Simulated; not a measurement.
# CH₄Cl₂GaN: single points with varied inputs

Aim: run CH₄Cl₂GaN under a spread of inputs, and see what each costs and gives.

The runs use an electronic-structure code, Gaussian basis; the settings change from run to run.

## (1) The molecule

The structure was relaxed beforehand with PBE0-D4 in a triple-zeta def2 set.

SMILES `C[NH][Ga]([Cl])[Cl]`, 9 atoms, charge 0, spin multiplicity 1.

Atoms are counted from 1 here; the program's logs count them from 0.

Bond lengths: C1–N2 1.446 Å, C1–H6 1.096 Å, C1–H7 1.096 Å, C1–H8 1.091 Å, N2–Ga3 1.792 Å, N2–H9 1.007 Å, Ga3–Cl4 2.127 Å, Ga3–Cl5 2.125 Å. Angles: N2–C1–H6 111.9°, N2–C1–H7 111.9°, N2–C1–H8 109.9°, H6–C1–H7 108.1°, H6–C1–H8 107.4°, H7–C1–H8 107.4°, C1–N2–Ga3 126.9°, C1–N2–H9 114.7°, Ga3–N2–H9 118.4°, N2–Ga3–Cl4 120.0°, N2–Ga3–Cl5 120.7°, Cl4–Ga3–Cl5 119.2°.

## (2) r2SCANh/def2-TZVPD

Options: atoms shaken by 0.15 Å, D3(BJ) with three-body dispersion.

File in.yaml:

```yaml
crystal:
  periodic: [false, false, false]
  atoms:
    - {symbol: C, position_ang: [-0.309049, -1.272828, 0.507313]}
    - {symbol: N, position_ang: [0.303268, 0.024974, 0.566715]}
    - {symbol: Ga, position_ang: [0.300565, 1.367874, -0.777875]}
    - {symbol: Cl, position_ang: [-0.783453, 0.677515, -2.675676]}
    - {symbol: Cl, position_ang: [1.263762, 3.475333, -0.721047]}
    - {symbol: H, position_ang: [-1.032737, -1.367629, 1.215473]}
    - {symbol: H, position_ang: [0.518592, -1.654708, 0.682186]}
    - {symbol: H, position_ang: [-0.758685, -1.345593, -0.568479]}
    - {symbol: H, position_ang: [0.690142, 0.632091, 1.482621]}
basis:
  gaussian: {orbitals: def2-TZVPD}
hamiltonian: {xc: {name: r2SCANh}, dispersion: d3bjatm}
```

On the command line:

```console
> dft run in.yaml --threads 4 --pin off --events-out ev --progress --plain --max-ram 10444MiB
```

The log of the run:

```text
Functional definition: r2SCANh
  name "r2SCANh"
  cite "Bursch, Neugebauer, Ehlert & Grimme, J. Chem. Phys. 156, 134105 (2022) doi:10.1063/5.0086040"
  cite "Furness, Kaplan, Ning, Perdew & Sun, J. Phys. Chem. Lett. 11, 8208 (2020) doi:10.1021/acs.jpclett.0c02405"
  cite "Furness, Kaplan, Ning, Perdew & Sun, J. Phys. Chem. Lett. 11, 9248 (2020) doi:10.1021/acs.jpclett.0c03077"
  parent r2scan
  parameter a = 0.1
  parameter k0 = 0.174
  parameter k1 = 0.065
  parameter a1 = 4.9479
  exchange = (1 - a)*r2scan_x(k0 = k0, k1 = k1, a1 = a1) + a*exact_x
  correlation = r2scan_c
1524 factors; their error is unknown
mean field evaluation 1: about -80002.9806 eV, gradient 7.4e1 eV
mean field evaluation 2: about -79938.1806 eV, gradient 1.6e2 eV
mean field evaluation 4: about -80014.0071 eV, gradient 1.4e1 eV
mean field evaluation 8: about -80014.4081 eV, gradient 1.0e-1 eV
mean field evaluation 16: about -80014.4699 eV, gradient 5.0e-4 eV
mean field -80014.46990074 eV, -2940.4775330964 hartree, gradient 2.2e-5 eV, S^2 0.000000; 0 other end points of the search recorded, 0 dependent functions left out
reference -80014.46992493 eV, -2940.4775339855 hartree; 41, 41 occupied and 215, 215 virtual orbitals, 1524 factors
Total energy: -80014.53566336 eV, -2940.4799498283 hartree
```

It took 6.5 s on 4 threads of Arm Neoverse V2, shared host; peak memory 0.69 GiB.

## (3) wPBEh/ANO-RCC-VTZP

This run has a grid of angular degree 23.

File in.yaml:

```yaml
crystal:
  periodic: [false, false, false]
  atoms:
    - {symbol: C, position_ang: [-0.289405, -1.201572, 0.533740]}
    - {symbol: N, position_ang: [0.227429, 0.148679, 0.552484]}
    - {symbol: Ga, position_ang: [0.245869, 1.312112, -0.810688]}
    - {symbol: Cl, position_ang: [-0.552261, 0.750967, -2.700579]}
    - {symbol: Cl, position_ang: [1.058804, 3.260207, -0.565569]}
    - {symbol: H, position_ang: [-1.102895, -1.337249, 1.254943]}
    - {symbol: H, position_ang: [0.488956, -1.940254, 0.754873]}
    - {symbol: H, position_ang: [-0.688072, -1.433455, -0.455522]}
    - {symbol: H, position_ang: [0.611566, 0.440565, 1.436318]}
basis:
  gaussian: {orbitals: ANO-RCC-VTZP, final_grid: {core_spheres: 8, valence_spheres: 7, degree: 23}}
hamiltonian: {xc: {name: wPBEh}}
```

Same command.

The log of the run, shortened:

```text
Functional definition: wPBEh
  name "wPBEh"
  cite "Heyd, Scuseria & Ernzerhof, J. Chem. Phys. 118, 8207 (2003) doi:10.1063/1.1564060"
  cite "Krukau, Vydrov, Izmaylov & Scuseria, J. Chem. Phys. 125, 224106 (2006) doi:10.1063/1.2404663"
  cite "Heyd & Scuseria, J. Chem. Phys. 120, 7274 (2004) doi:10.1063/1.1668634"
  cite "Ernzerhof & Perdew, J. Chem. Phys. 109, 3313 (1998) doi:10.1063/1.476928"
  cite "Perdew, Burke & Ernzerhof, Phys. Rev. Lett. 77, 3865 (1996) doi:10.1103/PhysRevLett.77.3865"
  parent pbe
[...]
1950 factors; their error is unknown
114 factors; integrals over basis functions are off by at most 1.8e-6 eV
[...]
mean field -80601.01591290 eV, -2962.0327014682 hartree, gradient 3.0e-5 eV, S^2 0.000000; 0 other end points of the search recorded, 0 dependent functions left out
reference -80601.01597478 eV, -2962.0327037422 hartree; 41, 41 occupied and 186, 186 virtual orbitals, 1950 factors
Total energy: -80601.01597478 eV, -2962.0327037422 hartree
Relativity: scalar
```

Wall time 5.5 s (4 threads of Arm Neoverse V2, shared host); peak memory 0.85 GiB.

## (4) BHLYP/ANO-RCC-VTZP

This run has coordinates scaled by 1.12.

File in.yaml:

```yaml
crystal:
  periodic: [false, false, false]
  atoms:
    - {symbol: C, position_ang: [-0.324134, -1.345761, 0.597789]}
    - {symbol: N, position_ang: [0.254720, 0.166520, 0.618782]}
    - {symbol: Ga, position_ang: [0.275373, 1.469565, -0.907971]}
    - {symbol: Cl, position_ang: [-0.618532, 0.841083, -3.024648]}
    - {symbol: Cl, position_ang: [1.185860, 3.651432, -0.633437]}
    - {symbol: H, position_ang: [-1.235242, -1.497719, 1.405537]}
    - {symbol: H, position_ang: [0.547630, -2.173084, 0.845458]}
    - {symbol: H, position_ang: [-0.770641, -1.605469, -0.510185]}
    - {symbol: H, position_ang: [0.684954, 0.493433, 1.608676]}
basis:
  gaussian: {orbitals: ANO-RCC-VTZP}
hamiltonian: {xc: {name: BHLYP}}
output: {forces: true}
```

Launched as before.

The log of the run, shortened:

```text
Functional definition: BHLYP
  name "BHLYP"
  cite "Becke, J. Chem. Phys. 98, 1372 (1993) doi:10.1063/1.464304"
  cite "Becke, Phys. Rev. A 38, 3098 (1988) doi:10.1103/PhysRevA.38.3098"
  cite "Lee, Yang & Parr, Phys. Rev. B 37, 785 (1988) doi:10.1103/PhysRevB.37.785"
[...]
1392 factors; integrals over basis functions are off by at most 1.1e-3 eV
[...]
mean field -80612.00255236 eV, -2962.4364530215 hartree, gradient 5.6e-5 eV, S^2 0.000000; 0 other end points of the search recorded, 0 dependent functions left out
[...]
reference -80612.00277500 eV, -2962.4364612032 hartree; 41, 41 occupied and 186, 186 virtual orbitals, 1392 factors
Total energy: -80612.00277500 eV, -2962.4364612032 hartree
Relativity: scalar
Atom 0 at    -0.324134    -1.345761     0.597789 Å, force    -0.183101    -0.273851    -0.249254 eV/Å
Atom 1 at     0.254720     0.166520     0.618782 Å, force     0.205748    -0.088232     0.774471 eV/Å
Atom 2 at     0.275373     1.469565    -0.907971 Å, force    -0.047710    -0.864664     0.908205 eV/Å
Atom 3 at    -0.618532     0.841083    -3.024648 Å, force     1.005301     0.716984     2.367720 eV/Å
Atom 4 at     1.185860     3.651432    -0.633437 Å, force    -1.028708    -2.458764    -0.318526 eV/Å
Atom 5 at    -1.235242    -1.497719     1.405537 Å, force     2.638392     0.667109    -2.246965 eV/Å
Atom 6 at     0.547630    -2.173084     0.845458 Å, force    -2.339317     2.553063    -0.682988 eV/Å
Atom 7 at    -0.770641    -1.605469    -0.510185 Å, force     1.347147     0.954984     3.135332 eV/Å
Atom 8 at     0.684954     0.493433     1.608676 Å, force    -1.597752    -1.206628    -3.687994 eV/Å
Dipole moment:    -0.025103    -0.487766     0.514573 e Å
```

Wall time 15 s (4 threads of Arm Neoverse V2, shared host); peak memory 0.84 GiB.

Largest force 4.196 eV/Å, dipole 3.41 D.

## (5) SPW92/cc-pVTZ

This run has multiplicity 3, atoms shaken by 0.15 Å.

File in.yaml:

```yaml
crystal:
  periodic: [false, false, false]
  atoms:
    - {symbol: C, position_ang: [-0.299917, -1.224312, 0.810590]}
    - {symbol: N, position_ang: [0.257557, 0.222079, 0.346467]}
    - {symbol: Ga, position_ang: [0.330869, 1.490826, -0.631926]}
    - {symbol: Cl, position_ang: [-0.358033, 0.874594, -2.841661]}
    - {symbol: Cl, position_ang: [1.103163, 3.413040, -0.349493]}
    - {symbol: H, position_ang: [-1.471363, -1.530963, 1.217607]}
    - {symbol: H, position_ang: [0.318312, -2.074569, 0.657911]}
    - {symbol: H, position_ang: [-0.678437, -1.437844, -0.561496]}
    - {symbol: H, position_ang: [0.658373, 0.495762, 1.201689]}
basis:
  gaussian: {orbitals: cc-pVTZ}
magnetization: {spin_polarized: true, initial_magnetization: 2}
hamiltonian: {xc: {name: SPW92}}
output: {forces: true}
```

Launched as before.

The log of the run, shortened:

```text
Functional definition: SPW92
  name "SPW92"
  cite "Dirac, Proc. Camb. Phil. Soc. 26, 376 (1930) doi:10.1017/S0305004100016108"
  cite "Slater, Phys. Rev. 81, 385 (1951) doi:10.1103/PhysRev.81.385"
  cite "Perdew & Wang, Phys. Rev. B 45, 13244 (1992) doi:10.1103/PhysRevB.45.13244"
[...]
1488 factors; their error is unknown
[...]
mean field -79827.94552427 eV, -2933.6228886922 hartree, gradient 2.2e-6 eV, S^2 2.002003; 10 other end points of the search recorded, 0 dependent functions left out
[...]
reference -79827.94556563 eV, -2933.6228902119 hartree; 42, 40 occupied and 185, 187 virtual orbitals, 1488 factors
Total energy: -79827.94556563 eV, -2933.6228902119 hartree
Atom 0 at    -0.299917    -1.224312     0.810590 Å, force    -4.314910     0.711450    -5.266303 eV/Å
Atom 1 at     0.257557     0.222079     0.346467 Å, force    -2.173604    -9.740831     6.518358 eV/Å
Atom 2 at     0.330869     1.490826    -0.631926 Å, force    -0.661175     5.723221    -7.285597 eV/Å
Atom 3 at    -0.358033     0.874594    -2.841661 Å, force     0.053653    -0.042891     0.297320 eV/Å
Atom 4 at     1.103163     3.413040    -0.349493 Å, force     0.790289     1.828577     0.440532 eV/Å
Atom 5 at    -1.471363    -1.530963     1.217607 Å, force     3.031780     1.245262    -0.781130 eV/Å
Atom 6 at     0.318312    -2.074569     0.657911 Å, force     1.457809    -0.797475     1.055207 eV/Å
Atom 7 at    -0.678437    -1.437844    -0.561496 Å, force     0.228710     0.354040     2.880206 eV/Å
Atom 8 at     0.658373     0.495762     1.201689 Å, force     1.587447     0.718647     2.141407 eV/Å
Dipole moment:    -0.068389    -0.612747     0.629244 e Å
```

Run time: 14 s. Hardware: 4 threads of Arm Neoverse V2, shared host; peak memory 0.86 GiB.

Largest force 11.920 eV/Å, dipole 4.23 D, ⟨S²⟩ 2.002.

## (6) wPBEh/cc-pVDZ

This run has charge -1, multiplicity 2.

File in.yaml:

```yaml
crystal:
  periodic: [false, false, false]
  atoms:
    - {symbol: C, position_ang: [-0.289405, -1.201572, 0.533740]}
    - {symbol: N, position_ang: [0.227429, 0.148679, 0.552484]}
    - {symbol: Ga, position_ang: [0.245869, 1.312112, -0.810688]}
    - {symbol: Cl, position_ang: [-0.552261, 0.750967, -2.700579]}
    - {symbol: Cl, position_ang: [1.058804, 3.260207, -0.565569]}
    - {symbol: H, position_ang: [-1.102895, -1.337249, 1.254943]}
    - {symbol: H, position_ang: [0.488956, -1.940254, 0.754873]}
    - {symbol: H, position_ang: [-0.688072, -1.433455, -0.455522]}
    - {symbol: H, position_ang: [0.611566, 0.440565, 1.436318]}
basis:
  gaussian: {orbitals: cc-pVDZ}
total_charge: -1
magnetization: {spin_polarized: true, initial_magnetization: 1}
hamiltonian: {xc: {name: wPBEh}}
output: {forces: true}
```

Launched as before.

The log of the run, shortened:

```text
Functional definition: wPBEh
  name "wPBEh"
  cite "Heyd, Scuseria & Ernzerhof, J. Chem. Phys. 118, 8207 (2003) doi:10.1063/1.1564060"
  cite "Krukau, Vydrov, Izmaylov & Scuseria, J. Chem. Phys. 125, 224106 (2006) doi:10.1063/1.2404663"
  cite "Heyd & Scuseria, J. Chem. Phys. 120, 7274 (2004) doi:10.1063/1.1668634"
  cite "Ernzerhof & Perdew, J. Chem. Phys. 109, 3313 (1998) doi:10.1063/1.476928"
  cite "Perdew, Burke & Ernzerhof, Phys. Rev. Lett. 77, 3865 (1996) doi:10.1103/PhysRevLett.77.3865"
  parent pbe
[...]
1155 factors; integrals over basis functions are off by at most 1.0e-3 eV
91 factors; integrals over basis functions are off by at most 3.2e-7 eV
[...]
mean field -80000.56824867 eV, -2939.9666568059 hartree, gradient 2.3e-5 eV, S^2 0.753126; 3 other end points of the search recorded, 0 dependent functions left out
[...]
reference -80000.56828440 eV, -2939.9666581188 hartree; 42, 41 occupied and 69, 70 virtual orbitals, 1155 factors
Total energy: -80000.56828440 eV, -2939.9666581188 hartree
Atom 0 at    -0.289405    -1.201572     0.533740 Å, force     0.360758     0.663243     0.360733 eV/Å
Atom 1 at     0.227429     0.148679     0.552484 Å, force    -0.320548    -1.727913     1.092058 eV/Å
Atom 2 at     0.245869     1.312112    -0.810688 Å, force     0.019778    -0.229524     0.300697 eV/Å
Atom 3 at    -0.552261     0.750967    -2.700579 Å, force    -1.359459    -1.116514    -3.010301 eV/Å
Atom 4 at     1.058804     3.260207    -0.565569 Å, force     1.380877     3.159673     0.611390 eV/Å
Atom 5 at    -1.102895    -1.337249     1.254943 Å, force    -0.369478    -0.275755     0.292533 eV/Å
Atom 6 at     0.488956    -1.940254     0.754873 Å, force     0.206197    -0.491904     0.112466 eV/Å
Atom 7 at    -0.688072    -1.433455    -0.455522 Å, force    -0.126813     0.001681    -0.409458 eV/Å
Atom 8 at     0.611566     0.440565     1.436318 Å, force     0.208689     0.017014     0.649882 eV/Å
Dipole moment:    -0.034156    -0.457143     0.453830 e Å
```

Run time: 8 s. Hardware: 4 threads of Arm Neoverse V2, shared host; peak memory 0.47 GiB.

Largest force 3.502 eV/Å, ⟨S²⟩ 0.753.

(Continued in part 2 of 2.)
